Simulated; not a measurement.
# NaB: single points about a listed cell, part 2 of 2

Aim: see how energy, forces, stress and gap of NaB answer to moves of single atoms, random distortions, further strains and shifts, swapped elements, distortions that keep the symmetry. Nothing is relaxed unless a step says so.

DFT PBE, scalar-relativistic, plane waves, PAW. The steps go on from the part before.

## (7) A distortion that keeps the symmetry

The change: strain xx, yy, zz, yz, xz, xy = -1.3, -1.3, -1.3, +0.0, +0.0, +0.0 %.

input.yaml reads:

```yaml
crystal:
  lattice:
    - [0.0, 2.6478246393, 2.6478246393]
    - [2.6478246393, 0.0, 2.6478246393]
    - [2.6478246393, 2.6478246393, 0.0]
  atoms:
    - { symbol: Na, position: [0.0, 0.0, 0.0] }
    - { symbol: B, position: [0.5, 0.5, 0.5] }
basis:
  ecutwfc: 420
kpoints:
  mp_grid: { grid: [14, 14, 14] }
hamiltonian:
  xc: pbe
scf:
  occupations: { method: gaussian, width: 0.1 }
output:
  forces: true
  stress: true
  eigenvalues: true
  populations: true
```

The log of the run, cut to the lines that bear on the results:

```text
Warning: RAYON_NUM_THREADS=1 ignored (pool sized by the plan → 1); use --threads N
[...]
Pseudopotentials: kind: paw
Pseudopotential: Na, paw, valence charge 9, recommended cutoff 420 eV (normal), Na.paw
Pseudopotential: B, paw, valence charge 3, recommended cutoff 420 eV (normal), B.paw
Functional definition: PBE
[...]
Crystal: 2 atoms, lattice volume = 37.128 Å³
Basis set: ecut = 420 eV, 725 PW (Γ), exchange–correlation on 54×54×54 points (8 copies of the dense FFT grid, shifted against one another)
Bands: 10, of which v1, the nominal top of the filled ones, is band 6 counted from 1 (5 counted from 0)
Symmetry: 48 space group operations
Space group: Fm-3m (ITA 225), of the structure as read, at distance tolerance 3.3e-5 Å
k-points: 104 of 2744
[...]
SCF iter   1: F=—  HF=-1638.622589 eV  |F-HF|=—  |Δ(HF+E_count)|=         —  Δρ=4.16e-3  dr2=1.08e-2  ethr=1.77e-3  ⟨swp⟩=5.2  Hψ=5748  notcnv=0
[...]
SCF iter   6: F=-1638.618956 eV  HF=-1638.618956 eV  |F-HF|=1.61e-9  |Δ(HF+E_count)|=   1.23e-7  Δρ=2.95e-6  dr2=3.52e-9  ethr=8.33e-10  ⟨swp⟩=5.6  Hψ=4635  notcnv=0
[...]
SCF converged after 6 iterations
Free energy (F): -1638.618956 eV
[...]
E sigma→0 (E₀):  -1638.616253 eV
Entropy (-TS):   -0.005407 eV (-2.703 meV/atom)
Fermi energy:    2.957781 eV
[...]
--- Forces (eV/Å), atoms counted from 1 ---
  atom   1  Na    -0.00000000     0.00000000     0.00000000
  atom   2  B      0.00000000    -0.00000000     0.00000000
[...]
--- Stress (GPa, compression-positive) ---
        1.301981       0.000000       0.000000
       -0.000000       1.301981      -0.000000
        0.000000       0.000000       1.301981
  P = ⅓ Tr σ = 1.3020 GPa (13.020 kbar)
--- Band table (eV; the first three rows and the last of 104) ---
  k-point 0: bands = ["-48.1177", "-20.0357", "-20.0357", "-20.0357", "-4.3275", "5.4160", "5.4160", "5.4160", "10.7918", "13.3549"]
[...]
--- Löwdin populations: 2 sites ---
  site symbol       q [e]
     0     Na      8.3629
     1      B      3.6140
  spilling = 0.001929 (of n_electrons = 12.000000)
```

Wall time 1.7 s (1 thread of an x86-64 CPU, shared host); peak memory 0.38 GiB.

Per atom:

```tsv
atom	Löwdin electrons
Na1	8.36
B2	3.61
```

## (8) A change within a subgroup

The change: strain xx, yy, zz, yz, xz, xy = -4.8, -1.5, -1.5, -1.1, +4.0, +4.0 %; atoms moved by 0.06 Å root mean square, at most 0.06 Å.

input.yaml reads:

```yaml
crystal:
  lattice:
    - [0.21470952, 2.6137663417, 2.6137663417]
    - [2.6629079831, 0.078610523, 2.7498653387]
    - [2.6629079831, 2.7498653387, 0.078610523]
  atoms:
    - { symbol: Na, position: [0.0062228533, -0.0107167116, -0.0107167116] }
    - { symbol: B, position: [0.4937771467, 0.5107167116, 0.5107167116] }
basis:
  ecutwfc: 420
kpoints:
  mp_grid: { grid: [14, 12, 12] }
hamiltonian:
  xc: pbe
scf:
  occupations: { method: gaussian, width: 0.1 }
output:
  forces: true
  stress: true
  eigenvalues: true
```

The log of the run, cut to the lines that bear on the results:

```text
Warning: RAYON_NUM_THREADS=1 ignored (pool sized by the plan → 1); use --threads N
[...]
Pseudopotentials: kind: paw
Pseudopotential: Na, paw, valence charge 9, recommended cutoff 420 eV (normal), Na.paw
Pseudopotential: B, paw, valence charge 3, recommended cutoff 420 eV (normal), B.paw
Functional definition: PBE
[...]
Crystal: 2 atoms, lattice volume = 35.563 Å³
Basis set: ecut = 420 eV, 691 PW (Γ), exchange–correlation on 50×54×54 points (8 copies of the dense FFT grid, shifted against one another)
Bands: 10, of which v1, the nominal top of the filled ones, is band 6 counted from 1 (5 counted from 0)
Symmetry: 2 space group operations
Space group: Cm (ITA 8), of the structure as read, at distance tolerance 3.3e-5 Å
k-points: 554 of 2016 (time reversal used)
[...]
SCF iter   1: F=—  HF=-1638.582633 eV  |F-HF|=—  |Δ(HF+E_count)|=         —  Δρ=4.23e-3  dr2=9.95e-3  ethr=1.77e-3  ⟨swp⟩=5.2  Hψ=30809  notcnv=0
[...]
SCF iter   6: F=-1638.579518 eV  HF=-1638.579518 eV  |F-HF|=8.41e-9  |Δ(HF+E_count)|=   2.16e-7  Δρ=6.29e-6  dr2=1.12e-8  ethr=8.33e-10  ⟨swp⟩=5.6  Hψ=24727  notcnv=0
[...]
SCF converged after 6 iterations
Free energy (F): -1638.579518 eV
[...]
E sigma→0 (E₀):  -1638.576927 eV
Entropy (-TS):   -0.005183 eV (-2.591 meV/atom)
Fermi energy:    3.258097 eV
[...]
--- Forces (eV/Å), atoms counted from 1 ---
  atom   1  Na     0.43424198     0.10232236     0.10232236
  atom   2  B     -0.43423967    -0.10232247    -0.10232247
[...]
--- Stress (GPa, compression-positive) ---
        5.748973       0.799284       0.799284
        0.799284       1.482371      -0.219430
        0.799284      -0.219430       1.482371
  P = ⅓ Tr σ = 2.9046 GPa (29.046 kbar)
--- Band table (eV; the first three rows and the last of 554) ---
  k-point 0: bands = ["-47.8048", "-19.7323", "-19.7173", "-19.7160", "-4.1781", "5.4390", "5.7787", "6.1991", "11.2089", "13.0818"]
[...]
```

It took 8.5 s on 1 thread of an x86-64 CPU, shared host; peak memory 0.58 GiB.

Sizes of the forces (eV/Å): Na1 0.46, B2 0.46.

## (9) A random distortion, cell strained

Against the listed cell: strain xx, yy, zz, yz, xz, xy = +3.9, +3.5, +4.5, +1.0, +0.3, +0.3 %; atoms moved by 0.15 Å root mean square, at most 0.15 Å.

input.yaml reads:

```yaml
crystal:
  lattice:
    - [0.0153785694, 2.8037305895, 2.8305692795]
    - [2.7979065938, 0.0337093946, 2.8122384543]
    - [2.7962694337, 2.7837626042, 0.0353465547]
  atoms:
    - { symbol: Na, position: [0.0397877095, 0.0070737432, -0.0094211007] }
    - { symbol: B, position: [0.4602122905, 0.4929262568, 0.5094211007] }
basis:
  ecutwfc: 420
kpoints:
  mp_grid: { grid: [12, 12, 12] }
hamiltonian:
  xc: pbe
scf:
  occupations: { method: gaussian, width: 0.1 }
output:
  forces: true
  stress: true
  eigenvalues: true
  populations: true
```

The log of the run, cut to the lines that bear on the results:

```text
Warning: RAYON_NUM_THREADS=1 ignored (pool sized by the plan → 1); use --threads N
[...]
Pseudopotentials: kind: paw
Pseudopotential: Na, paw, valence charge 9, recommended cutoff 420 eV (normal), Na.paw
Pseudopotential: B, paw, valence charge 3, recommended cutoff 420 eV (normal), B.paw
Functional definition: PBE
[...]
Crystal: 2 atoms, lattice volume = 43.430 Å³
Basis set: ecut = 420 eV, 875 PW (Γ), exchange–correlation on 54×54×54 points (8 copies of the dense FFT grid, shifted against one another)
Bands: 10, of which v1, the nominal top of the filled ones, is band 6 counted from 1 (5 counted from 0)
Symmetry: 1 space group operations
Space group: P1 (ITA 1), of the structure as read, at distance tolerance 3.5e-5 Å
k-points: 868 of 1728 (time reversal used)
[...]
SCF iter   1: F=—  HF=-1638.507232 eV  |F-HF|=—  |Δ(HF+E_count)|=         —  Δρ=2.32e-3  dr2=3.99e-3  ethr=1.77e-3  ⟨swp⟩=5.6  Hψ=47966  notcnv=0
[...]
SCF iter   6: F=-1638.506374 eV  HF=-1638.506374 eV  |F-HF|=5.63e-8  |Δ(HF+E_count)|=   1.72e-7  Δρ=1.11e-5  dr2=8.55e-8  ethr=8.33e-10  ⟨swp⟩=5.4  Hψ=41146  notcnv=0
[...]
SCF converged after 6 iterations
Free energy (F): -1638.506374 eV
[...]
E sigma→0 (E₀):  -1638.503648 eV
Entropy (-TS):   -0.005452 eV (-2.726 meV/atom)
Fermi energy:    2.060588 eV
[...]
--- Forces (eV/Å), atoms counted from 1 ---
  atom   1  Na     0.01177871    -0.29975665    -0.46901681
  atom   2  B     -0.01177722     0.29974470     0.46900153
[...]
--- Stress (GPa, compression-positive) ---
       -2.634034       0.041653       0.064431
        0.041653      -1.432064      -0.563762
        0.064431      -0.563762      -0.636479
  P = ⅓ Tr σ = -1.5675 GPa (-15.675 kbar)
--- Band table (eV; the first three rows and the last of 868) ---
  k-point 0: bands = ["-49.2763", "-21.2015", "-21.1946", "-21.1903", "-4.8027", "4.0670", "4.1339", "4.1415", "8.2675", "11.7468"]
[...]
--- Löwdin populations: 2 sites ---
  site symbol       q [e]
     0     Na      8.3847
     1      B      3.5934
  spilling = 0.001825 (of n_electrons = 12.000000)
```

Wall time 20 s (1 thread of an x86-64 CPU, shared host); peak memory 0.78 GiB.

Site by site:

```tsv
atom	Löwdin electrons
Na1	8.38
B2	3.59
```

Sizes of the forces (eV/Å): Na1 0.56, B2 0.56.

## (10) A single atom displaced

The change: atom 2 (B) moved by 0.23 Å.

input.yaml reads:

```yaml
crystal:
  lattice:
    - [0.0, 2.683869, 2.683869]
    - [2.683869, 0.0, 2.683869]
    - [2.683869, 2.683869, 0.0]
  atoms:
    - { symbol: Na, position: [0.0, 0.0, 0.0] }
    - { symbol: B, position: [0.458082902, 0.541917098, 0.541917098] }
basis:
  ecutwfc: 420
kpoints:
  mp_grid: { grid: [12, 12, 12] }
hamiltonian:
  xc: pbe
scf:
  occupations: { method: gaussian, width: 0.1 }
output:
  forces: true
  stress: true
  eigenvalues: true
```

The log of the run, cut to the lines that bear on the results:

```text
Warning: RAYON_NUM_THREADS=1 ignored (pool sized by the plan → 1); use --threads N
[...]
Pseudopotentials: kind: paw
Pseudopotential: Na, paw, valence charge 9, recommended cutoff 420 eV (normal), Na.paw
Pseudopotential: B, paw, valence charge 3, recommended cutoff 420 eV (normal), B.paw
Functional definition: PBE
[...]
Crystal: 2 atoms, lattice volume = 38.665 Å³
Basis set: ecut = 420 eV, 749 PW (Γ), exchange–correlation on 54×54×54 points (8 copies of the dense FFT grid, shifted against one another)
Bands: 10, of which v1, the nominal top of the filled ones, is band 6 counted from 1 (5 counted from 0)
Symmetry: 8 space group operations
Space group: I4mm (ITA 107), of the structure as read, at distance tolerance 3.4e-5 Å
k-points: 163 of 1728 (time reversal used)
[...]
SCF iter   1: F=—  HF=-1638.567648 eV  |F-HF|=—  |Δ(HF+E_count)|=         —  Δρ=3.75e-3  dr2=9.33e-3  ethr=1.77e-3  ⟨swp⟩=5.3  Hψ=9023  notcnv=0
[...]
SCF iter   6: F=-1638.564734 eV  HF=-1638.564734 eV  |F-HF|=1.97e-9  |Δ(HF+E_count)|=   9.01e-8  Δρ=3.48e-6  dr2=4.95e-9  ethr=8.33e-10  ⟨swp⟩=5.7  Hψ=7295  notcnv=0
[...]
SCF converged after 6 iterations
Free energy (F): -1638.564734 eV
[...]
E sigma→0 (E₀):  -1638.562236 eV
Entropy (-TS):   -0.004997 eV (-2.498 meV/atom)
Fermi energy:    2.723052 eV
[...]
--- Forces (eV/Å), atoms counted from 1 ---
  atom   1  Na     0.58536147     0.00000000     0.00000000
  atom   2  B     -0.58535746     0.00000000     0.00000000
[...]
--- Stress (GPa, compression-positive) ---
        2.382495      -0.000000       0.000000
       -0.000000      -0.143838       0.000000
        0.000000       0.000000      -0.143838
  P = ⅓ Tr σ = 0.6983 GPa (6.983 kbar)
--- Band table (eV; the first three rows and the last of 163) ---
  k-point 0: bands = ["-48.4390", "-20.3669", "-20.3538", "-20.3538", "-4.4564", "5.0410", "5.0509", "5.0509", "10.0653", "12.9725"]
[...]
```

It took 2.7 s on 1 thread of an x86-64 CPU, shared host; peak memory 0.42 GiB.

## (11) All points side by side

The summary covers parts 1 to 2.

| step | case | energy (meV/atom) | pressure (GPa) | largest force (eV/Å) | gap on the mesh (eV) |
| --- | --- | --- | --- | --- | --- |
|  | listed cell, run earlier | 0 | 0.1 | 0.00 | 0.00 |
| 3 | substitution of an element, cell strained: B → Ga | n/a | 5.7 | 0.00 | 0.00 |
| 4 | a distortion that keeps the symmetry | +13.5 | -2.0 | 0.00 | 0.00 |
| 5 | a distortion that keeps the symmetry | +2.7 | 1.2 | 0.00 | 0.00 |
| 6 | a distortion that keeps the symmetry | -0.0 | 0.1 | 0.00 | 0.00 |
| 7 | a distortion that keeps the symmetry | +3.2 | 1.3 | 0.00 | 0.00 |
| 8 | a change within a subgroup | +22.9* | 2.9 | 0.46 | 0.00 |
| 9 | a random distortion, cell strained | +59.5* | -1.6 | 0.56 | 0.00 |
| 10 | a single atom displaced | +30.2* | 0.7 | 0.59 | 0.00 |

Energies are counted from the listed cell, with the smearing taken to zero; a star marks another k mesh, which can shift energies by itself, so starred rows don't rank against the others. Other atoms or functionals have another zero of energy (n/a). A gap of 0.00 means none on the mesh at this level.

In words: The listed cell carries 0.1 GPa and forces up to 0.00 eV/Å at this level, so it is close to this functional's equilibrium. The lowest comparable point ties with the listed cell within 3 meV/atom. Among the distorted cells of the listed formula and level the largest force, 0.59 eV/Å, comes in step 10, shared by 2 atoms. The distorted cells of the listed formula and level show no gap on the mesh.
